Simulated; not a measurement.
# GeF (quartet): PBE, BLYP, r2SCAN, B97M-V, PBE0, B3LYP over vertical spin and charge gaps, def2-QZVPP

How well do these functionals follow the top wave-function level for GeF (quartet) over vertical spin and charge gaps?

Computed with an electronic-structure code, Gaussian basis. Level: def2-QZVPP, all electrons in the functionals.

To be run: PBE, BLYP, r2SCAN, B97M-V, PBE0, B3LYP, at charge 0, quartet; charge 0, doublet; charge 0, sextet; charge 1, triplet; charge 1, quintet.

10 further runs of the same task are left out: 10 set aside as unsound or not needed.

## Step 1: What is computed

The geometry is a PBE0/def2-TZVP stationary point (not a proven minimum). No spin-orbit coupling is included. The filled d shell of Ge may be among the frozen orbitals whatever the setting's name suggests; the logs give the count.

2 atoms, charge 0, spin multiplicity 4.

Atoms are counted from 1 here; the program's logs count them from 0.

Bond lengths: Ge1–F2 1.762 Å.

No dispersion term is added; B97M-V holds VV10 nonlocal correlation. B3LYP takes the VWN-RPA correlation.

The geometry shown and the zero of energy belong to the point charge 0, quartet. The yardstick, RCCSD(T), and other wave-function levels (R restricted, U unrestricted, valence and pair active spaces) come from earlier runs.

## Step 2: PBE, charge 0, quartet

in.yaml reads:

```yaml
crystal:
  periodic: [false, false, false]
  atoms:
    - {symbol: Ge, position_ang: [0.000000, 0.000000, 0.000000]}
    - {symbol: F, position_ang: [0.000000, 0.000000, 1.762500]}
basis:
  gaussian: {orbitals: "def2-QZVPP.json"}
magnetization: {spin_polarized: true, initial_magnetization: 3}
hamiltonian: {xc: {name: PBE}}
output: {orbitals: {seedname: orbitals}}
```

Launch:

```console
> dft run in.yaml --threads 1 --pin off --events-out ev --progress --plain --max-ram 2393MiB
```

What it wrote, shortened:

```text
Functional definition: PBE
  name "PBE"
  cite "Perdew, Burke & Ernzerhof, Phys. Rev. Lett. 77, 3865 (1996) doi:10.1103/PhysRevLett.77.3865"
  parent pbe
[...]
688 factors; their error is unknown
[...]
mean field -59222.25247919 eV, -2176.3776363257 hartree, gradient 3.0e-5 eV, S^2 3.751751; 3 other end points of the search recorded, 0 dependent functions left out
reference -59222.25251347 eV, -2176.3776375854 hartree; 22, 19 occupied and 124, 127 virtual orbitals, 688 factors
Total energy: -59222.25251347 eV, -2176.3776375854 hartree
```

Wall time 2 s (1 thread of AMD EPYC 9R45, shared host).

From the report: ⟨S²⟩ of the determinant 3.752 (pure quartet: 3.75).

## Step 3: PBE, charge 0, doublet

Changes to in.yaml since step 2:

```diff
@@ -7,3 +7,3 @@
   gaussian: {orbitals: "def2-QZVPP.json"}
-magnetization: {spin_polarized: true, initial_magnetization: 3}
+magnetization: {spin_polarized: true, initial_magnetization: 1}
 hamiltonian: {xc: {name: PBE}}
```

The command is unchanged.

What it wrote, shortened:

```text
Functional definition: PBE
  name "PBE"
  cite "Perdew, Burke & Ernzerhof, Phys. Rev. Lett. 77, 3865 (1996) doi:10.1103/PhysRevLett.77.3865"
  parent pbe
[...]
688 factors; their error is unknown
[...]
mean field -59226.45260068 eV, -2176.5319879436 hartree, gradient 1.8e-5 eV, S^2 0.752674; 1 other end points of the search recorded, 0 dependent functions left out
reference -59226.45263250 eV, -2176.5319891127 hartree; 21, 20 occupied and 125, 126 virtual orbitals, 688 factors
Total energy: -59226.45263250 eV, -2176.5319891127 hartree
```

Wall time 1.5 s (1 thread of AMD EPYC 9R45, shared host).

From the report: ⟨S²⟩ of the determinant 0.753 (pure doublet: 0.75).

From charge 0, quartet: -4.200 eV.

## Step 4: PBE, charge 0, sextet

Changes to in.yaml since step 3:

```diff
@@ -7,3 +7,3 @@
   gaussian: {orbitals: "def2-QZVPP.json"}
-magnetization: {spin_polarized: true, initial_magnetization: 1}
+magnetization: {spin_polarized: true, initial_magnetization: 5}
 hamiltonian: {xc: {name: PBE}}
```

The command is unchanged.

What it wrote, shortened:

```text
Functional definition: PBE
  name "PBE"
  cite "Perdew, Burke & Ernzerhof, Phys. Rev. Lett. 77, 3865 (1996) doi:10.1103/PhysRevLett.77.3865"
  parent pbe
[...]
688 factors; their error is unknown
[...]
mean field -59212.76418534 eV, -2176.0289479581 hartree, gradient 8.2e-6 eV, S^2 8.752437; 2 other end points of the search recorded, 0 dependent functions left out
reference -59212.76421979 eV, -2176.0289492243 hartree; 23, 18 occupied and 123, 128 virtual orbitals, 688 factors
Total energy: -59212.76421979 eV, -2176.0289492243 hartree
```

Wall time 1.5 s (1 thread of AMD EPYC 9R45, shared host).

From the report: ⟨S²⟩ of the determinant 8.752 (pure sextet: 8.75).

From charge 0, quartet: +9.488 eV.

## Step 5: PBE, charge 1, triplet

Changes to in.yaml since step 4:

```diff
@@ -7,3 +7,4 @@
   gaussian: {orbitals: "def2-QZVPP.json"}
-magnetization: {spin_polarized: true, initial_magnetization: 5}
+total_charge: 1
+magnetization: {spin_polarized: true, initial_magnetization: 2}
 hamiltonian: {xc: {name: PBE}}
```

The command is unchanged.

What it wrote, shortened:

```text
Functional definition: PBE
  name "PBE"
  cite "Perdew, Burke & Ernzerhof, Phys. Rev. Lett. 77, 3865 (1996) doi:10.1103/PhysRevLett.77.3865"
  parent pbe
[...]
688 factors; their error is unknown
[...]
mean field -59214.01322436 eV, -2176.0748492955 hartree, gradient 4.1e-5 eV, S^2 2.002867; 4 other end points of the search recorded, 0 dependent functions left out
reference -59214.01326174 eV, -2176.0748506693 hartree; 21, 19 occupied and 125, 127 virtual orbitals, 688 factors
Total energy: -59214.01326174 eV, -2176.0748506693 hartree
```

Wall time 4.1 s (1 thread of AMD EPYC 9R45, shared host); peak memory 0.26 GiB.

From the report: ⟨S²⟩ of the determinant 2.003 (pure triplet: 2.00).

From charge 0, quartet: +8.239 eV.

## Step 6: PBE, charge 1, quintet

Changes to in.yaml since step 5:

```diff
@@ -8,3 +8,3 @@
 total_charge: 1
-magnetization: {spin_polarized: true, initial_magnetization: 2}
+magnetization: {spin_polarized: true, initial_magnetization: 4}
 hamiltonian: {xc: {name: PBE}}
```

The command is unchanged.

What it wrote, shortened:

```text
Functional definition: PBE
  name "PBE"
  cite "Perdew, Burke & Ernzerhof, Phys. Rev. Lett. 77, 3865 (1996) doi:10.1103/PhysRevLett.77.3865"
  parent pbe
[...]
688 factors; their error is unknown
[...]
mean field -59206.85022854 eV, -2175.8116140543 hartree, gradient 3.6e-5 eV, S^2 6.002479; 2 other end points of the search recorded, 0 dependent functions left out
reference -59206.85026734 eV, -2175.8116154801 hartree; 22, 18 occupied and 124, 128 virtual orbitals, 688 factors
Total energy: -59206.85026734 eV, -2175.8116154801 hartree
```

Run time: 1.6 s. Hardware: 1 thread of AMD EPYC 9R45, shared host.

From the report: ⟨S²⟩ of the determinant 6.002 (pure quintet: 6.00).

From charge 0, quartet: +15.402 eV.

## Step 7: BLYP, charge 0, quartet

in.yaml reads:

```yaml
crystal:
  periodic: [false, false, false]
  atoms:
    - {symbol: Ge, position_ang: [0.000000, 0.000000, 0.000000]}
    - {symbol: F, position_ang: [0.000000, 0.000000, 1.762500]}
basis:
  gaussian: {orbitals: "def2-QZVPP.json"}
magnetization: {spin_polarized: true, initial_magnetization: 3}
hamiltonian: {xc: {name: BLYP}}
```

The command is unchanged.

What it wrote, shortened:

```text
Functional definition: BLYP
  name "BLYP"
  cite "Becke, Phys. Rev. A 38, 3098 (1988) doi:10.1103/PhysRevA.38.3098"
  cite "Lee, Yang & Parr, Phys. Rev. B 37, 785 (1988) doi:10.1103/PhysRevB.37.785"
[...]
688 factors; their error is unknown
[...]
mean field -59234.76701247 eV, -2176.8375369411 hartree, gradient 2.5e-5 eV, S^2 3.751763; 3 other end points of the search recorded, 0 dependent functions left out
reference -59234.76724846 eV, -2176.8375456135 hartree; 22, 19 occupied and 124, 127 virtual orbitals, 688 factors
Total energy: -59234.76724846 eV, -2176.8375456135 hartree
```

Wall time 2.1 s (1 thread of AMD EPYC 9R45, shared host).

From the report: ⟨S²⟩ of the determinant 3.752 (pure quartet: 3.75).

## Step 8: BLYP, charge 0, doublet

Changes to in.yaml since step 7:

```diff
@@ -7,3 +7,3 @@
   gaussian: {orbitals: "def2-QZVPP.json"}
-magnetization: {spin_polarized: true, initial_magnetization: 3}
+magnetization: {spin_polarized: true, initial_magnetization: 1}
 hamiltonian: {xc: {name: BLYP}}
```

Same command.

What it wrote, shortened:

```text
Functional definition: BLYP
  name "BLYP"
  cite "Becke, Phys. Rev. A 38, 3098 (1988) doi:10.1103/PhysRevA.38.3098"
  cite "Lee, Yang & Parr, Phys. Rev. B 37, 785 (1988) doi:10.1103/PhysRevB.37.785"
[...]
688 factors; their error is unknown
[...]
mean field -59239.27620957 eV, -2177.0032468782 hartree, gradient 1.5e-5 eV, S^2 0.751835; 1 other end points of the search recorded, 0 dependent functions left out
reference -59239.27644035 eV, -2177.0032553590 hartree; 21, 20 occupied and 125, 126 virtual orbitals, 688 factors
Total energy: -59239.27644035 eV, -2177.0032553590 hartree
```

Wall time 1.4 s (1 thread of AMD EPYC 9R45, shared host).

From the report: ⟨S²⟩ of the determinant 0.752 (pure doublet: 0.75).

From charge 0, quartet: -4.509 eV.

## Step 9: BLYP, charge 0, sextet

Changes to in.yaml since step 8:

```diff
@@ -7,3 +7,3 @@
   gaussian: {orbitals: "def2-QZVPP.json"}
-magnetization: {spin_polarized: true, initial_magnetization: 1}
+magnetization: {spin_polarized: true, initial_magnetization: 5}
 hamiltonian: {xc: {name: BLYP}}
```

Launched as before.

What it wrote, shortened:

```text
Functional definition: BLYP
  name "BLYP"
  cite "Becke, Phys. Rev. A 38, 3098 (1988) doi:10.1103/PhysRevA.38.3098"
  cite "Lee, Yang & Parr, Phys. Rev. B 37, 785 (1988) doi:10.1103/PhysRevB.37.785"
[...]
688 factors; their error is unknown
[...]
mean field -59225.00719658 eV, -2176.4788703226 hartree, gradient 5.1e-5 eV, S^2 8.752251; 2 other end points of the search recorded, 0 dependent functions left out
reference -59225.00744264 eV, -2176.4788793652 hartree; 23, 18 occupied and 123, 128 virtual orbitals, 688 factors
Total energy: -59225.00744264 eV, -2176.4788793652 hartree
```

Run time: 1.6 s. Hardware: 1 thread of AMD EPYC 9R45, shared host.

From the report: ⟨S²⟩ of the determinant 8.752 (pure sextet: 8.75).

From charge 0, quartet: +9.760 eV.

## Step 10: BLYP, charge 1, triplet

Changes to in.yaml since step 9:

```diff
@@ -7,3 +7,4 @@
   gaussian: {orbitals: "def2-QZVPP.json"}
-magnetization: {spin_polarized: true, initial_magnetization: 5}
+total_charge: 1
+magnetization: {spin_polarized: true, initial_magnetization: 2}
 hamiltonian: {xc: {name: BLYP}}
```

Same command.

What it wrote, shortened:

```text
Functional definition: BLYP
  name "BLYP"
  cite "Becke, Phys. Rev. A 38, 3098 (1988) doi:10.1103/PhysRevA.38.3098"
  cite "Lee, Yang & Parr, Phys. Rev. B 37, 785 (1988) doi:10.1103/PhysRevB.37.785"
[...]
688 factors; their error is unknown
[...]
mean field -59226.79689744 eV, -2176.5446406160 hartree, gradient 1.9e-5 eV, S^2 2.002558; 6 other end points of the search recorded, 0 dependent functions left out
reference -59226.79714160 eV, -2176.5446495889 hartree; 21, 19 occupied and 125, 127 virtual orbitals, 688 factors
Total energy: -59226.79714160 eV, -2176.5446495889 hartree
```

Wall time 4.2 s (1 thread of AMD EPYC 9R45, shared host); peak memory 0.26 GiB.

From the report: ⟨S²⟩ of the determinant 2.003 (pure triplet: 2.00).

From charge 0, quartet: +7.970 eV.

## Step 11: BLYP, charge 1, quintet

Changes to in.yaml since step 10:

```diff
@@ -8,3 +8,3 @@
 total_charge: 1
-magnetization: {spin_polarized: true, initial_magnetization: 2}
+magnetization: {spin_polarized: true, initial_magnetization: 4}
 hamiltonian: {xc: {name: BLYP}}
```

The command is unchanged.

What it wrote, shortened:

```text
Functional definition: BLYP
  name "BLYP"
  cite "Becke, Phys. Rev. A 38, 3098 (1988) doi:10.1103/PhysRevA.38.3098"
  cite "Lee, Yang & Parr, Phys. Rev. B 37, 785 (1988) doi:10.1103/PhysRevB.37.785"
[...]
688 factors; their error is unknown
[...]
mean field -59219.36850625 eV, -2176.2716522749 hartree, gradient 4.7e-5 eV, S^2 6.002265; 2 other end points of the search recorded, 0 dependent functions left out
reference -59219.36875033 eV, -2176.2716612449 hartree; 22, 18 occupied and 124, 128 virtual orbitals, 688 factors
Total energy: -59219.36875033 eV, -2176.2716612449 hartree
```

It took 1.5 s on 1 thread of AMD EPYC 9R45, shared host.

From the report: ⟨S²⟩ of the determinant 6.002 (pure quintet: 6.00).

From charge 0, quartet: +15.398 eV.

## Step 12: r2SCAN, charge 0, quartet

in.yaml reads:

```yaml
crystal:
  periodic: [false, false, false]
  atoms:
    - {symbol: Ge, position_ang: [0.000000, 0.000000, 0.000000]}
    - {symbol: F, position_ang: [0.000000, 0.000000, 1.762500]}
basis:
  gaussian: {orbitals: "def2-QZVPP.json"}
magnetization: {spin_polarized: true, initial_magnetization: 3}
hamiltonian: {xc: {name: r2SCAN}}
```

The command is unchanged.

What it wrote, shortened:

```text
Functional definition: r2SCAN
  name "r2SCAN"
  cite "Furness, Kaplan, Ning, Perdew & Sun, J. Phys. Chem. Lett. 11, 8208 (2020) doi:10.1021/acs.jpclett.0c02405"
  cite "Furness, Kaplan, Ning, Perdew & Sun, J. Phys. Chem. Lett. 11, 9248 (2020) doi:10.1021/acs.jpclett.0c03077"
  parent r2scan
[...]
688 factors; their error is unknown
[...]
mean field -59232.04214315 eV, -2176.7373998407 hartree, gradient 2.6e-5 eV, S^2 3.753685; 0 other end points of the search recorded, 0 dependent functions left out
reference -59232.04215673 eV, -2176.7374003395 hartree; 22, 19 occupied and 124, 127 virtual orbitals, 688 factors
Total energy: -59232.04215673 eV, -2176.7374003395 hartree
```

Run time: 2 s. Hardware: 1 thread of AMD EPYC 9R45, shared host.

From the report: ⟨S²⟩ of the determinant 3.754 (pure quartet: 3.75).

## Step 13: r2SCAN, charge 0, doublet

Changes to in.yaml since step 12:

```diff
@@ -7,3 +7,3 @@
   gaussian: {orbitals: "def2-QZVPP.json"}
-magnetization: {spin_polarized: true, initial_magnetization: 3}
+magnetization: {spin_polarized: true, initial_magnetization: 1}
 hamiltonian: {xc: {name: r2SCAN}}
```

Same command.

What it wrote, shortened:

```text
Functional definition: r2SCAN
  name "r2SCAN"
  cite "Furness, Kaplan, Ning, Perdew & Sun, J. Phys. Chem. Lett. 11, 8208 (2020) doi:10.1021/acs.jpclett.0c02405"
  cite "Furness, Kaplan, Ning, Perdew & Sun, J. Phys. Chem. Lett. 11, 9248 (2020) doi:10.1021/acs.jpclett.0c03077"
  parent r2scan
[...]
688 factors; their error is unknown
[...]
mean field -59235.92546240 eV, -2176.8801091908 hartree, gradient 4.7e-5 eV, S^2 0.756572; 1 other end points of the search recorded, 0 dependent functions left out
reference -59235.92547524 eV, -2176.8801096628 hartree; 21, 20 occupied and 125, 126 virtual orbitals, 688 factors
Total energy: -59235.92547524 eV, -2176.8801096628 hartree
```

It took 2.9 s on 1 thread of AMD EPYC 9R45, shared host.

From the report: ⟨S²⟩ of the determinant 0.757 (pure doublet: 0.75).

From charge 0, quartet: -3.883 eV.

## Step 14: r2SCAN, charge 0, sextet

Changes to in.yaml since step 13:

```diff
@@ -7,3 +7,3 @@
   gaussian: {orbitals: "def2-QZVPP.json"}
-magnetization: {spin_polarized: true, initial_magnetization: 1}
+magnetization: {spin_polarized: true, initial_magnetization: 5}
 hamiltonian: {xc: {name: r2SCAN}}
```

Launched as before.

What it wrote, shortened:

```text
Functional definition: r2SCAN
  name "r2SCAN"
  cite "Furness, Kaplan, Ning, Perdew & Sun, J. Phys. Chem. Lett. 11, 8208 (2020) doi:10.1021/acs.jpclett.0c02405"
  cite "Furness, Kaplan, Ning, Perdew & Sun, J. Phys. Chem. Lett. 11, 9248 (2020) doi:10.1021/acs.jpclett.0c03077"
  parent r2scan
[...]
688 factors; their error is unknown
[...]
mean field -59222.96790123 eV, -2176.4039276007 hartree, gradient 1.2e-5 eV, S^2 8.755089; 0 other end points of the search recorded, 0 dependent functions left out
reference -59222.96791367 eV, -2176.4039280579 hartree; 23, 18 occupied and 123, 128 virtual orbitals, 688 factors
Total energy: -59222.96791367 eV, -2176.4039280579 hartree
```

It took 1.7 s on 1 thread of AMD EPYC 9R45, shared host.

From the report: ⟨S²⟩ of the determinant 8.755 (pure sextet: 8.75).

From charge 0, quartet: +9.074 eV.

## Step 15: r2SCAN, charge 1, triplet

Changes to in.yaml since step 14:

```diff
@@ -7,3 +7,4 @@
   gaussian: {orbitals: "def2-QZVPP.json"}
-magnetization: {spin_polarized: true, initial_magnetization: 5}
+total_charge: 1
+magnetization: {spin_polarized: true, initial_magnetization: 2}
 hamiltonian: {xc: {name: r2SCAN}}
```

Launched as before.

What it wrote, shortened:

```text
Functional definition: r2SCAN
  name "r2SCAN"
  cite "Furness, Kaplan, Ning, Perdew & Sun, J. Phys. Chem. Lett. 11, 8208 (2020) doi:10.1021/acs.jpclett.0c02405"
  cite "Furness, Kaplan, Ning, Perdew & Sun, J. Phys. Chem. Lett. 11, 9248 (2020) doi:10.1021/acs.jpclett.0c03077"
  parent r2scan
[...]
688 factors; their error is unknown
[...]
mean field -59223.51961213 eV, -2176.4242026022 hartree, gradient 3.3e-5 eV, S^2 2.006504; 4 other end points of the search recorded, 0 dependent functions left out
reference -59223.51962608 eV, -2176.4242031149 hartree; 21, 19 occupied and 125, 127 virtual orbitals, 688 factors
Total energy: -59223.51962608 eV, -2176.4242031149 hartree
```

Run time: 7.5 s. Hardware: 1 thread of AMD EPYC 9R45, shared host; peak memory 0.29 GiB.

From the report: ⟨S²⟩ of the determinant 2.007 (pure triplet: 2.00).

From charge 0, quartet: +8.523 eV.

## Step 16: r2SCAN, charge 1, quintet

Changes to in.yaml since step 15:

```diff
@@ -8,3 +8,3 @@
 total_charge: 1
-magnetization: {spin_polarized: true, initial_magnetization: 2}
+magnetization: {spin_polarized: true, initial_magnetization: 4}
 hamiltonian: {xc: {name: r2SCAN}}
```

Same command.

What it wrote, shortened:

```text
Functional definition: r2SCAN
  name "r2SCAN"
  cite "Furness, Kaplan, Ning, Perdew & Sun, J. Phys. Chem. Lett. 11, 8208 (2020) doi:10.1021/acs.jpclett.0c02405"
  cite "Furness, Kaplan, Ning, Perdew & Sun, J. Phys. Chem. Lett. 11, 9248 (2020) doi:10.1021/acs.jpclett.0c03077"
  parent r2scan
[...]
688 factors; their error is unknown
[...]
mean field -59217.02329934 eV, -2176.1854675107 hartree, gradient 2.0e-5 eV, S^2 6.004958; 0 other end points of the search recorded, 0 dependent functions left out
reference -59217.02331405 eV, -2176.1854680513 hartree; 22, 18 occupied and 124, 128 virtual orbitals, 688 factors
Total energy: -59217.02331405 eV, -2176.1854680513 hartree
```

Run time: 2.1 s. Hardware: 1 thread of AMD EPYC 9R45, shared host.

From the report: ⟨S²⟩ of the determinant 6.005 (pure quintet: 6.00).

From charge 0, quartet: +15.019 eV.

## Step 17: B97M-V, charge 0, quartet

in.yaml reads:

```yaml
crystal:
  periodic: [false, false, false]
  atoms:
    - {symbol: Ge, position_ang: [0.000000, 0.000000, 0.000000]}
    - {symbol: F, position_ang: [0.000000, 0.000000, 1.762500]}
basis:
  gaussian: {orbitals: "def2-QZVPP.json"}
magnetization: {spin_polarized: true, initial_magnetization: 3}
hamiltonian: {xc: {name: B97M-V}}
```

Launched as before.

What it wrote, shortened:

```text
Functional definition: B97M-V
  name "B97M-V"
  cite "Mardirossian & Head-Gordon, J. Chem. Phys. 142, 074111 (2015) doi:10.1063/1.4907719"
  cite "Becke, J. Chem. Phys. 107, 8554 (1997) doi:10.1063/1.475007"
  cite "Vydrov & Van Voorhis, J. Chem. Phys. 133, 244103 (2010) doi:10.1063/1.3521275"
  # Of w^i u^j: cxij and so on, Table III.
[...]
  gx(w, u) = cx00 + cx01*u + cx02*u^2 + (cx10 + cx11*u)*w
[...]
  gos(w, u) = cos00 + cos01*u + cos03*u^3 + cos10*w + cos32*w^3*u^2
[...]
      + integral(e_c_pw_mod_opposite_spin*gos(b97_w_opposite, b97_u_opposite)) + vv10(b, c)
688 factors; their error is unknown
[...]
mean field -59221.28267350 eV, -2176.3419966238 hartree, gradient 7.9e-5 eV, S^2 3.752780; 0 other end points of the search recorded, 0 dependent functions left out
reference -59221.28272185 eV, -2176.3419984007 hartree; 22, 19 occupied and 124, 127 virtual orbitals, 688 factors
Total energy: -59221.28272185 eV, -2176.3419984007 hartree
```

Wall time 2.6 s (1 thread of AMD EPYC 9R45, shared host).

From the report: ⟨S²⟩ of the determinant 3.753 (pure quartet: 3.75).

## Step 18: B97M-V, charge 0, doublet

Changes to in.yaml since step 17:

```diff
@@ -7,3 +7,3 @@
   gaussian: {orbitals: "def2-QZVPP.json"}
-magnetization: {spin_polarized: true, initial_magnetization: 3}
+magnetization: {spin_polarized: true, initial_magnetization: 1}
 hamiltonian: {xc: {name: B97M-V}}
```

Same command.

What it wrote, shortened:

```text
Functional definition: B97M-V
  name "B97M-V"
  cite "Mardirossian & Head-Gordon, J. Chem. Phys. 142, 074111 (2015) doi:10.1063/1.4907719"
  cite "Becke, J. Chem. Phys. 107, 8554 (1997) doi:10.1063/1.475007"
  cite "Vydrov & Van Voorhis, J. Chem. Phys. 133, 244103 (2010) doi:10.1063/1.3521275"
  # Of w^i u^j: cxij and so on, Table III.
[...]
  gx(w, u) = cx00 + cx01*u + cx02*u^2 + (cx10 + cx11*u)*w
[...]
  gos(w, u) = cos00 + cos01*u + cos03*u^3 + cos10*w + cos32*w^3*u^2
[...]
      + integral(e_c_pw_mod_opposite_spin*gos(b97_w_opposite, b97_u_opposite)) + vv10(b, c)
688 factors; their error is unknown
[...]
mean field -59225.59869180 eV, -2176.5006073710 hartree, gradient 4.7e-5 eV, S^2 0.753387; 1 other end points of the search recorded, 0 dependent functions left out
reference -59225.59873755 eV, -2176.5006090522 hartree; 21, 20 occupied and 125, 126 virtual orbitals, 688 factors
Total energy: -59225.59873755 eV, -2176.5006090522 hartree
```

Wall time 3.7 s (1 thread of AMD EPYC 9R45, shared host); peak memory 0.3 GiB.

From the report: ⟨S²⟩ of the determinant 0.753 (pure doublet: 0.75).

From charge 0, quartet: -4.316 eV.

## Step 19: B97M-V, charge 0, sextet

Changes to in.yaml since step 18:

```diff
@@ -7,3 +7,3 @@
   gaussian: {orbitals: "def2-QZVPP.json"}
-magnetization: {spin_polarized: true, initial_magnetization: 1}
+magnetization: {spin_polarized: true, initial_magnetization: 5}
 hamiltonian: {xc: {name: B97M-V}}
```

Launched as before.

What it wrote, shortened:

```text
Functional definition: B97M-V
  name "B97M-V"
  cite "Mardirossian & Head-Gordon, J. Chem. Phys. 142, 074111 (2015) doi:10.1063/1.4907719"
  cite "Becke, J. Chem. Phys. 107, 8554 (1997) doi:10.1063/1.475007"
  cite "Vydrov & Van Voorhis, J. Chem. Phys. 133, 244103 (2010) doi:10.1063/1.3521275"
  # Of w^i u^j: cxij and so on, Table III.
[...]
  gx(w, u) = cx00 + cx01*u + cx02*u^2 + (cx10 + cx11*u)*w
[...]
  gos(w, u) = cos00 + cos01*u + cos03*u^3 + cos10*w + cos32*w^3*u^2
[...]
      + integral(e_c_pw_mod_opposite_spin*gos(b97_w_opposite, b97_u_opposite)) + vv10(b, c)
688 factors; their error is unknown
[...]
mean field -59211.97743303 eV, -2176.0000353440 hartree, gradient 3.6e-5 eV, S^2 8.754008; 0 other end points of the search recorded, 0 dependent functions left out
reference -59211.97747992 eV, -2176.0000370670 hartree; 23, 18 occupied and 123, 128 virtual orbitals, 688 factors
Total energy: -59211.97747992 eV, -2176.0000370670 hartree
```

It took 3.2 s on 1 thread of AMD EPYC 9R45, shared host; peak memory 0.3 GiB.

From the report: ⟨S²⟩ of the determinant 8.754 (pure sextet: 8.75).

From charge 0, quartet: +9.305 eV.

(Part 1 of 2 ends here.)
